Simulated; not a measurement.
# Th3Sb4: field gradients as cell or settings change, part 3 of 3

Aim: follow the field gradients at the nuclei of Th3Sb4 through further changes. The cell is an entry of the Crystallography Open Database (COD). Its positions were relaxed in an earlier run. Planned: a check of ecutrho_ratio with algorithm with beta; equal xy, yz and zx shear strains of +2 %; atom 9 (Sb) moved by 0.05 Å.

DFT, r2SCAN, plane-wave PAW, default files, scalar-relativistic, as far as a step names no other. Earlier steps stand in the parts before.

### 4 Atom 9 (Sb) moved by 0.05 Å

The COD entry's cell or inner coordinates are ideal or old and differ from later refinements, so a difference from it is no clean test against experiment.

Contents of input.yaml:

```yaml
crystal:
  lattice:
    - [-4.686, 4.686, 4.686]
    - [4.686, -4.686, 4.686]
    - [4.686, 4.686, -4.686]
  atoms:
    - { symbol: Th, position: [0.25, 0.625, 0.375] }
    - { symbol: Th, position: [0.375, 0.25, 0.625] }
    - { symbol: Th, position: [0.75, 0.875, 0.125] }
    - { symbol: Th, position: [0.125, 0.75, 0.875] }
    - { symbol: Th, position: [0.625, 0.375, 0.25] }
    - { symbol: Th, position: [0.875, 0.125, 0.75] }
    - { symbol: Sb, position: [0.1586152158, 0.1586152158, 0.1586152158] }
    - { symbol: Sb, position: [0.8413847842, 0.5, 0.0] }
    - { symbol: Sb, position: [0.5, 0.0053350405, 0.3467198248] }
    - { symbol: Sb, position: [0.0, 0.8413847842, 0.5] }
    - { symbol: Sb, position: [0.3413847842, 0.5, 0.0] }
    - { symbol: Sb, position: [0.6586152158, 0.6586152158, 0.6586152158] }
    - { symbol: Sb, position: [0.0, 0.3413847842, 0.5] }
    - { symbol: Sb, position: [0.5, 0.0, 0.8413847842] }
kpoints:
  mp_grid: { grid: [3, 3, 3] }
scf:
  occupations: { method: fermi_dirac, width: 0.02 }
hamiltonian:
  xc: r2scan
  pseudopotentials: { kind: paw }
output:
  forces: true
  stress: true
  populations: true
  efg: { quadrupole_moments_barn: { Sb: -0.543 }, contact_densities: true }
```

The run is started by

```bash
$ dft run input.yaml --threads 1 --pin off --max-ram 3072MiB --backend cpu --events-out ev --progress --plain --runs-dir out
```

Log:

```text
Warning: RAYON_NUM_THREADS=1 ignored (pool sized by the plan → 1); use --threads N
Th: projections on atomic orbitals take those of the free atom [Xe 4f14 5d10] 5f0 6s2 6p6 6d2 7s2, of charge +0.00 (hamiltonian.pseudopotentials.projection_atoms); the dataset's partial waves leave at most 9.8e-5 of an orbital's norm unspanned inside its sphere
Sb, Th: output.efg is read without spin–orbit coupling, which moves field gradients at and beside such atoms by some per cent and up to a factor of two; PAW files take it under magnetization.noncollinear and magnetization.spin_orbit
Engine: dft, aarch64-unknown-linux-gnu
Pseudopotentials: kind: paw
Pseudopotential: Th, paw, valence charge 12, recommended cutoff 500 eV (meta_gga), Th.paw
Pseudopotential: Sb, paw, valence charge 15, recommended cutoff 500 eV (meta_gga), Sb.paw
Functional definition: r2SCAN
  parameter k0 = 0.174
  parameter k1 = 0.065
  parameter a1 = 4.9479
  exchange = r2scan_x(k0 = k0, k1 = k1, a1 = a1)
  correlation = r2scan_c
Crystal: 14 atoms, lattice volume = 411.592 Å³
Basis set: ecut = 500 eV, 10425 PW (Γ), exchange–correlation on 240×240×240 points (64 copies of the dense FFT grid, shifted against one another)
Bands: 116, of which v1, the nominal top of the filled ones, is band 96 counted from 1 (95 counted from 0)
Symmetry: 1 space group operations
Space group: P1 (ITA 1), of the structure as read, at distance tolerance 7.4e-5 Å
k-points: 14 of 27 (time reversal used)
Non-local potential: Th, projectors of the file, l = 0: 3, l = 1: 2, l = 2: 2, l = 3: 3
Non-local potential: Sb, projectors of the file, l = 0: 2, l = 1: 2, l = 2: 2, l = 3: 2
PAW form: soft (Blöchl's): semilocal exchange-correlation on the pseudo side does not see the compensation charge
PAW frozen core: Th, regenerated for the run's functional (the file was generated under x = pbe(κ = 0.804, μ = 0.2195149727645171), c = pbe(β = 0.06672455060314922))
PAW frozen core: Sb, regenerated for the run's functional (the file was generated under x = pbe(κ = 0.804, μ = 0.2195149727645171), c = pbe(β = 0.06672455060314922))
PAW one-centre angular grid: Th, 974 points (default); XC on 160 Gauss nodes
PAW one-centre angular grid: Sb, 590 points (default); XC on 160 Gauss nodes
Initial density: superposition of atomic densities (neutral atoms: chi_scale 0, normalization atom), corrected by the library's trained network
Initial wavefunctions: pseudopotential atomic-orbital guess
Functional: x = r2scan, c = r2scan; τ floored in thin density (d = 2e-4 eV/Å³)
SCF iter   1: F=—  HF=-131475.402184 eV  |F-HF|=—  |Δ(HF+E_count)|=         —  Δρ=1.09e-2  dr2=8.62e-1  dr2_τ=5.88e-2  ethr=1.77e-3  ⟨swp⟩=7.6  Hψ=6698  notcnv=0  defer=54
preconditioner: auto → Resta (q_TF=auto, 2.403 Å⁻¹)  ε∞=7.0  [insulator: Δε(μ)=0.181 eV  Ē_g=5.956 eV  σ=0.020 eV  W_gap=0.97  n_scr=86 (ndim 8)  ℏωp=14.6 eV  f_vac=0.000  D(μ)=0.35/eV (n_scr^D=0)  ε∞_Penn≈7.0]
SCF iter   2: F=—  HF=-131475.759892 eV  |F-HF|=—  |Δ(HF+E_count)|=   3.58e-1  Δρ=5.82e-3  dr2=1.87e-1  dr2_τ=9.21e-3  ethr=4.49e-4  ⟨swp⟩=4.0  Hψ=2773  notcnv=0  defer=213
SCF iter   3: F=—  HF=-131475.776284 eV  |F-HF|=—  |Δ(HF+E_count)|=   1.64e-2  Δρ=1.68e-3  dr2=7.54e-3  dr2_τ=4.81e-4  ethr=9.76e-5  ⟨swp⟩=4.1  Hψ=2242  notcnv=0  defer=213
SCF iter   4: F=—  HF=-131475.782789 eV  |F-HF|=—  |Δ(HF+E_count)|=   6.51e-3  Δρ=5.07e-4  dr2=9.18e-4  dr2_τ=3.51e-5  ethr=3.93e-6  ⟨swp⟩=2.0  Hψ=2822  notcnv=0  defer=213
SCF iter   5: F=—  HF=-131475.783576 eV  |F-HF|=—  |Δ(HF+E_count)|=   7.86e-4  Δρ=1.40e-4  dr2=1.12e-4  dr2_τ=1.99e-6  ethr=4.78e-7  ⟨swp⟩=2.0  Hψ=2111  notcnv=0  defer=213
SCF iter   6: F=—  HF=-131475.783668 eV  |F-HF|=—  |Δ(HF+E_count)|=   9.29e-5  Δρ=3.84e-5  dr2=6.25e-6  dr2_τ=2.06e-7  ethr=5.81e-8  ⟨swp⟩=2.0  Hψ=2111  notcnv=0  defer=213
SCF iter   7: F=—  HF=-131475.783229 eV  |F-HF|=—  |Δ(HF+E_count)|=   4.39e-4  Δρ=1.43e-5  dr2=2.71e-6  dr2_τ=9.42e-8  ethr=3.26e-9  ⟨swp⟩=2.1  Hψ=2903  notcnv=0  defer=213
SCF iter   8: F=—  HF=-131475.783230 eV  |F-HF|=—  |Δ(HF+E_count)|=   1.80e-7  Δρ=5.09e-6  dr2=1.49e-7  dr2_τ=4.06e-9  ethr=1.41e-9  ⟨swp⟩=2.0  Hψ=1749  notcnv=0  defer=213
SCF iter   9: F=-131475.783230 eV  HF=-131475.783230 eV  |F-HF|=3.96e-9  |Δ(HF+E_count)|=   1.14e-7  Δρ=9.77e-7  dr2=3.52e-9  dr2_τ=1.94e-10  ethr=5.21e-11  ⟨swp⟩=22.9  Hψ=9789  notcnv=0
SCF 1 converged in 9 iterations: F = -131475.783230 eV  dr2 = 3.52e-9
SCF converged after 9 iterations
Free energy (F): -131475.783230 eV
Harris-Foulkes:  -131475.783230 eV  (|F-HF|=3.96e-9)
Internal energy: -131475.783031 eV  (E = F + TS)
E sigma→0 (E₀):  -131475.783130 eV
Entropy (-TS):   -0.000199 eV (-0.014 meV/atom)
Fermi energy:    13.288447 eV
--- Per-component energies (eV) ---
  E_band       = -1184.822297
  E_kinetic    = 3015.429495
  E_local      = -14380.858316  (includes V_loc(G=0)·N_el)
  E_nonlocal   = 3855.041200
  E_hartree    = 6274.873249
  E_xc         = -3261.791391
  E_vxc        = -2000.099539  (∫ρ·V_xc dr)
  E_paw        = -109281.211477  (= ΣΔE_a)
  E_vpaw       = -4336.805346  (= ΣTr[D̂ρ^β])
  E_aug_tail   = -0.000006  (compensation charges beyond the density's cutoff)
  E_vtau       = 112.723651  (kinetic-family band-sum trace: ∫τ·v_τ [+ j·A + Jᵃ·Aᵃ] dr)
  E_ewald      = -17702.200875
  E_core_change = 4.935091  (= ΣΔE_core)
  E_smearing   = -0.000199  (= −TS)
  E_closure    = 0.000000  (closes the sum)
  Σ components = -131475.783230   (vs F -131475.783230, Δ=0.00e0)
--- Forces (eV/Å), atoms counted from 1 ---
  atom   1  Th     0.00889597    -0.00731739     0.02587711
  atom   2  Th     0.12614790    -0.02737222    -0.03718300
  atom   3  Th     0.06473849    -0.01687332    -0.03480342
  atom   4  Th     0.03253661     0.03315173     0.01074134
  atom   5  Th     0.01542572    -0.01152803     0.01506995
  atom   6  Th     0.01428738     0.04284507     0.00481491
  atom   7  Sb     0.01267985    -0.01379914    -0.00636790
  atom   8  Sb     0.00962081     0.00021422     0.00841722
  atom   9  Sb    -0.35514160    -0.01646056     0.01956060
  atom  10  Sb     0.00012538     0.00015694    -0.01074252
  atom  11  Sb     0.05773950    -0.00104522     0.01234697
  atom  12  Sb     0.00968246     0.00880347     0.01086334
  atom  13  Sb    -0.00687028    -0.00707628    -0.00167218
  atom  14  Sb     0.01013278     0.01630102    -0.01692267
  max |Σ_I F_I| component: 9.72e-7 eV/Å
--- Stress (GPa, compression-positive) ---
        2.598162      -0.026285      -0.037056
       -0.026285       2.604347      -0.002207
       -0.037056      -0.002207       2.504022
  P = ⅓ Tr σ = 2.5688 GPa (25.688 kbar)
--- PAW observables at the nuclei: V_zz in 10²¹ V/m², potentials from the cell's mean, atoms counted from 1 ---
  atom   1  Th V_zz =    +1.722998   η = 0.3018   by run symmetry: allowed
            electrostatic potential = -20417.464762 V   contact ρ = 31061836.845674 e/Å³
  atom   2  Th V_zz =    +2.700751   η = 0.8551   by run symmetry: allowed
            electrostatic potential = -20417.506741 V   contact ρ = 31061838.073534 e/Å³
  atom   3  Th V_zz =    +2.765559   η = 0.1447   by run symmetry: allowed
            electrostatic potential = -20417.447985 V   contact ρ = 31061837.096928 e/Å³
  atom   4  Th V_zz =    +2.356045   η = 0.1140   by run symmetry: allowed
            electrostatic potential = -20417.456829 V   contact ρ = 31061837.547807 e/Å³
  atom   5  Th V_zz =    +1.809130   η = 0.1306   by run symmetry: allowed
            electrostatic potential = -20417.476925 V   contact ρ = 31061837.156949 e/Å³
  atom   6  Th V_zz =    +2.167319   η = 0.4133   by run symmetry: allowed
            electrostatic potential = -20417.478558 V   contact ρ = 31061838.366227 e/Å³
  atom   7  Sb V_zz =    -3.176917   η = 0.0812   by run symmetry: allowed   C_q = +41.7119 MHz
            electrostatic potential = -8415.968093 V   contact ρ = 1349212.235112 e/Å³
  atom   8  Sb V_zz =    -3.163227   η = 0.0254   by run symmetry: allowed   C_q = +41.5322 MHz
            electrostatic potential = -8415.968085 V   contact ρ = 1349212.083178 e/Å³
  atom   9  Sb V_zz =    -2.945390   η = 0.4208   by run symmetry: allowed   C_q = +38.6720 MHz
            electrostatic potential = -8415.971343 V   contact ρ = 1349212.146272 e/Å³
  atom  10  Sb V_zz =    -3.098705   η = 0.0552   by run symmetry: allowed   C_q = +40.6850 MHz
            electrostatic potential = -8415.968059 V   contact ρ = 1349212.090146 e/Å³
  atom  11  Sb V_zz =    -2.966535   η = 0.1442   by run symmetry: allowed   C_q = +38.9497 MHz
            electrostatic potential = -8415.973171 V   contact ρ = 1349211.909754 e/Å³
  atom  12  Sb V_zz =    -3.129547   η = 0.0111   by run symmetry: allowed   C_q = +41.0900 MHz
            electrostatic potential = -8415.968066 V   contact ρ = 1349212.092239 e/Å³
  atom  13  Sb V_zz =    -3.159650   η = 0.0437   by run symmetry: allowed   C_q = +41.4852 MHz
            electrostatic potential = -8415.968030 V   contact ρ = 1349212.044275 e/Å³
  atom  14  Sb V_zz =    -3.126070   η = 0.0158   by run symmetry: allowed   C_q = +41.0443 MHz
            electrostatic potential = -8415.967892 V   contact ρ = 1349212.070054 e/Å³
--- Band table (eV; the first three rows and the last of 14) ---
  k-point 0: bands = ["-27.7049", "-27.6950", "-27.6876", "-27.6796", "-27.6771", "-27.6597", "-15.6852", "-15.6847", "-15.6846", "-15.6831", "-15.6822", "-15.6817", "-15.6739", "-15.6738", "-15.6723", "-15.6717", "-15.6704", "-15.6696", "-15.6695", "-15.6672", "-15.6656", "-15.6655", "-15.6610", "-15.6607", "-15.6578", "-15.6572", "-15.6504", "-15.6500", "-15.6496", "-15.6465", "-15.6453", "-15.6444", "-15.6421", "-15.6342", "-15.6342", "-15.6335", "-15.6311", "-15.6289", "-15.6288", "-15.6284", "-15.6249", "-15.6241", "-15.6240", "-15.6209", "-15.6207", "-15.6194", "-5.5320", "-5.5294", "-5.5278", "-5.4724", "-5.4701", "-5.4673", "-5.4606", "-5.2625", "-5.2619", "-5.2562", "-5.2140", "-5.2069", "-5.1517", "-5.1516", "-5.1504", "-5.1205", "-5.1200", "-5.1186", "2.1668", "3.4047", "4.5016", "4.5078", "4.5147", "4.5224", "4.5243", "4.5350", "8.7661", "8.7736", "8.7800", "8.8937", "8.8981", "9.4239", "9.4447", "10.1646", "10.8009", "10.8142", "10.8176", "11.2358", "11.6404", "11.6657", "11.6767", "12.1548", "12.1674", "12.1738", "12.4868", "12.4956", "12.5060", "12.9306", "12.9435", "12.9660", "13.3923", "13.4022", "14.0037", "14.0151", "14.0246", "14.7144", "14.7470", "14.7523", "14.7546", "15.1843", "15.1881", "15.1914", "15.2383", "15.2420", "15.2446", "15.2894", "15.2935", "15.3795", "15.3840", "15.4339"]
  k-point 1: bands = ["-27.7032", "-27.6944", "-27.6886", "-27.6794", "-27.6782", "-27.6601", "-15.6839", "-15.6833", "-15.6831", "-15.6818", "-15.6814", "-15.6801", "-15.6767", "-15.6752", "-15.6739", "-15.6723", "-15.6712", "-15.6698", "-15.6697", "-15.6674", "-15.6664", "-15.6650", "-15.6594", "-15.6587", "-15.6574", "-15.6568", "-15.6536", "-15.6521", "-15.6508", "-15.6476", "-15.6456", "-15.6435", "-15.6410", "-15.6358", "-15.6329", "-15.6321", "-15.6309", "-15.6278", "-15.6271", "-15.6263", "-15.6254", "-15.6251", "-15.6239", "-15.6226", "-15.6217", "-15.6199", "-5.5532", "-5.5500", "-5.4859", "-5.4846", "-5.4254", "-5.3821", "-5.3439", "-5.3328", "-5.2864", "-5.2821", "-5.2580", "-5.1940", "-5.1841", "-5.1762", "-5.1626", "-5.1364", "-5.1317", "-5.1237", "2.6911", "3.5123", "3.9359", "4.1354", "4.4091", "4.4248", "4.4724", "4.5175", "8.6090", "8.8112", "9.3817", "9.5269", "9.6158", "9.9109", "10.0581", "10.2700", "10.4627", "10.5225", "10.6056", "11.1690", "11.2568", "11.4763", "11.5153", "11.6430", "11.8480", "11.9559", "12.0519", "12.1753", "12.3668", "12.4215", "12.6651", "13.1364", "13.8750", "14.0692", "14.1551", "14.2685", "14.3198", "14.6512", "14.6868", "14.8579", "14.8837", "14.9274", "15.0543", "15.2235", "15.2502", "15.2802", "15.2987", "15.3852", "15.3914", "15.4046", "15.4484", "15.4555"]
  k-point 2: bands = ["-27.7033", "-27.6948", "-27.6876", "-27.6799", "-27.6783", "-27.6600", "-15.6839", "-15.6834", "-15.6831", "-15.6821", "-15.6813", "-15.6799", "-15.6766", "-15.6753", "-15.6737", "-15.6721", "-15.6711", "-15.6697", "-15.6696", "-15.6675", "-15.6665", "-15.6652", "-15.6594", "-15.6589", "-15.6578", "-15.6567", "-15.6536", "-15.6513", "-15.6509", "-15.6479", "-15.6454", "-15.6431", "-15.6415", "-15.6361", "-15.6329", "-15.6321", "-15.6308", "-15.6280", "-15.6272", "-15.6264", "-15.6254", "-15.6251", "-15.6237", "-15.6226", "-15.6215", "-15.6199", "-5.5525", "-5.5496", "-5.4876", "-5.4844", "-5.4251", "-5.3826", "-5.3418", "-5.3356", "-5.2846", "-5.2822", "-5.2570", "-5.1921", "-5.1879", "-5.1775", "-5.1621", "-5.1345", "-5.1288", "-5.1274", "2.6902", "3.5039", "3.9503", "4.1420", "4.4088", "4.4149", "4.4749", "4.5148", "8.6082", "8.8125", "9.3775", "9.5252", "9.6098", "9.9097", "10.0640", "10.2740", "10.4581", "10.5217", "10.6077", "11.1653", "11.2556", "11.4889", "11.5212", "11.6288", "11.8595", "11.9700", "12.0256", "12.1690", "12.3609", "12.4293", "12.6692", "13.1439", "13.8710", "14.0792", "14.1551", "14.2684", "14.3262", "14.6498", "14.6868", "14.8564", "14.8811", "14.9281", "15.0546", "15.2221", "15.2495", "15.2772", "15.2984", "15.3876", "15.3925", "15.4065", "15.4476", "15.4536"]
  k-point 13: bands = ["-27.7017", "-27.6949", "-27.6880", "-27.6803", "-27.6785", "-27.6607", "-15.6826", "-15.6825", "-15.6816", "-15.6808", "-15.6805", "-15.6795", "-15.6791", "-15.6773", "-15.6758", "-15.6738", "-15.6704", "-15.6687", "-15.6683", "-15.6677", "-15.6661", "-15.6652", "-15.6589", "-15.6579", "-15.6574", "-15.6559", "-15.6558", "-15.6535", "-15.6493", "-15.6460", "-15.6458", "-15.6434", "-15.6423", "-15.6389", "-15.6314", "-15.6309", "-15.6300", "-15.6276", "-15.6262", "-15.6260", "-15.6252", "-15.6248", "-15.6240", "-15.6231", "-15.6227", "-15.6219", "-5.5160", "-5.5115", "-5.5093", "-5.4598", "-5.4097", "-5.3519", "-5.3412", "-5.3399", "-5.2631", "-5.2620", "-5.2577", "-5.2553", "-5.2099", "-5.2082", "-5.1686", "-5.1599", "-5.1558", "-5.1300", "3.0902", "3.6191", "3.8671", "3.8698", "3.8956", "4.1126", "4.8334", "4.8383", "8.6414", "9.1367", "9.4620", "9.5813", "9.5946", "9.9013", "9.9451", "10.0567", "10.0711", "10.3165", "10.3339", "10.6022", "11.1884", "11.6485", "11.6589", "11.7602", "11.8008", "11.8812", "11.8884", "11.9466", "12.7190", "12.7351", "13.1168", "13.1325", "14.2424", "14.3952", "14.4180", "14.4233", "14.6246", "14.7970", "14.8833", "15.0201", "15.0314", "15.0373", "15.1646", "15.1892", "15.1909", "15.2599", "15.2620", "15.2761", "15.3224", "15.4179", "15.4209", "15.4515"]
--- Löwdin populations: 14 sites ---
  site symbol       q [e]
     0     Th     11.8069
     1     Th     11.8191
     2     Th     11.8003
     3     Th     11.8039
     4     Th     11.8100
     5     Th     11.8110
     6     Sb     15.0963
     7     Sb     15.0976
     8     Sb     15.0970
     9     Sb     15.0978
    10     Sb     15.1015
    11     Sb     15.0974
    12     Sb     15.0985
    13     Sb     15.0980
  spilling = 0.001901 (of n_electrons = 192.000000)
```

Wall time 5.5 min (1 thread of an Arm CPU, shared host); peak memory 1.6 GiB.

The run ends with gap on the mesh 0.25 eV, largest force 0.356 eV/Å, pressure 2.6 GPa.

Beside the values of step 1 (V_zz in 10²¹ V/m²; 9 of 14 rows, with the four largest changes of size):

| site | atoms | V_zz, r2SCAN relaxed | V_zz, moved | η, r2SCAN relaxed | η, moved |
| --- | --- | --- | --- | --- | --- |
| Th | 1 | 1.92 | 1.72 | 0.00 | 0.30 |
| Th | 2 | 1.92 | 2.70 | 0.00 | 0.86 |
| Th | 3 | 1.92 | 2.77 | 0.00 | 0.14 |
| Th | 4 | 1.92 | 2.36 | 0.00 | 0.11 |
| Th | 5 | 1.92 | 1.81 | 0.00 | 0.13 |
| Th | 6 | 1.92 | 2.17 | 0.00 | 0.41 |
| Sb | 7 | -3.14 | -3.18 | 0.00 | 0.08 |
| Sb | 8 | -3.14 | -3.16 | 0.00 | 0.03 |
| Sb | 9 | -3.14 | -2.95 | 0.00 | 0.42 |

The sizes of the gradients above 0.15 moved by 6 % in the median, 44 % at the site that moves most (small gradients counted from 0.15; Th, 1.92 to 2.77).

### 5 From gradients to spectra (values of step 4)

These are for the changed cell of step 4 (atom 9 (Sb) moved by 0.05 Å, ions not relaxed; gap on the mesh 0.25 eV, largest force 0.356 eV/Å, pressure 2.6 GPa).

¹²¹Sb (I = 5/2, Q = -543.0 mb) at 35.2 T, Larmor frequency 361.0 MHz. Second-order quadrupolar shifts of the central transition; chemical shifts are not computed, so all sites share one zero.

| site | count | C_Q (MHz) | η | ν_Q (MHz) | δ_QIS (ppm) |
| --- | --- | --- | --- | --- | --- |
| Sb7 | 1 | 41.7 | 0.08 | 6.26 | -80.3 |
| Sb8 | 1 | 41.5 | 0.03 | 6.23 | -79.4 |
| Sb9 | 1 | 38.7 | 0.42 | 5.80 | -72.9 |
| Sb10 | 1 | 40.7 | 0.06 | 6.10 | -76.3 |
| Sb11 | 1 | 38.9 | 0.14 | 5.84 | -70.3 |
| Sb12 | 1 | 41.1 | 0.01 | 6.16 | -77.7 |
| Sb13 | 1 | 41.5 | 0.04 | 6.22 | -79.3 |
| Sb14 | 1 | 41.0 | 0.02 | 6.16 | -77.6 |

¹²¹Sb central transition, static powder:

(kHz, intensity): (-126.2, 0), (-114.7, 3), (-103.3, 16), (-91.8, 100), (-80.3, 78), (-68.8, 63), (-57.3, 54), (-45.8, 51), (-34.3, 47), (-22.8, 44), (-11.3, 44), (0.2, 39), (11.7, 36), (23.1, 42), (34.6, 55), (46.1, 81), (57.6, 29), (69.1, 0)

### 6 Results

The summary covers parts 1 to 3.

| quantity | value |
| --- | --- |
| state (step 1) | gap on the mesh 0.26 eV, largest force 0.009 eV/Å, pressure 2.5 GPa |
| V_zz by site, step 1 (10²¹ V/m²) | Th 1.92, Sb -3.14 |
| largest C_Q in size, step 1 | 41.2 MHz, ¹²¹Sb at Sb |
| step 2 (basis.ecutrho_ratio = 4, scf.mixing.algorithm = broyden, scf.mixing.beta = 0.1) against step 1 | less than 0.1 % at any site |
| step 3 (equal xy, yz and zx shear strains of +2 %) against step 1 | 22 % in the median, over a factor of two at the site that moves most (small gradients counted from 0.15; Th, 1.92 to 3.94) |
| step 4 (atom 9 (Sb) moved by 0.05 Å) against step 1 | 6 % in the median, 44 % at the site that moves most (small gradients counted from 0.15; Th, 1.92 to 2.77) |

What this shows: Site Sb (6 Th at 3.20–3.29 Å, 3 Sb at 3.53 Å) carries the largest gradient. With so small a gap the gradients can converge slowly in k; no denser mesh was tried here. Against step 1, step 4 (atom 9 (Sb) moved by 0.05 Å) moves the gradients by up to 44 % at the worst site (6 % in the median). For step 4: at 35.2 T the ¹²¹Sb line of the largest coupling listed spans about 160 kHz, too broad for magic-angle spinning to narrow; it calls for wide-line methods. Spin–orbit coupling is left out, which shifts gradients on Th by tens of per cent. In separate tests V_zz from these PAW files lay typically within 2 to 3 % of all-electron values, with misses above 10 % on Sb. The gap, too, lacks spin–orbit coupling.
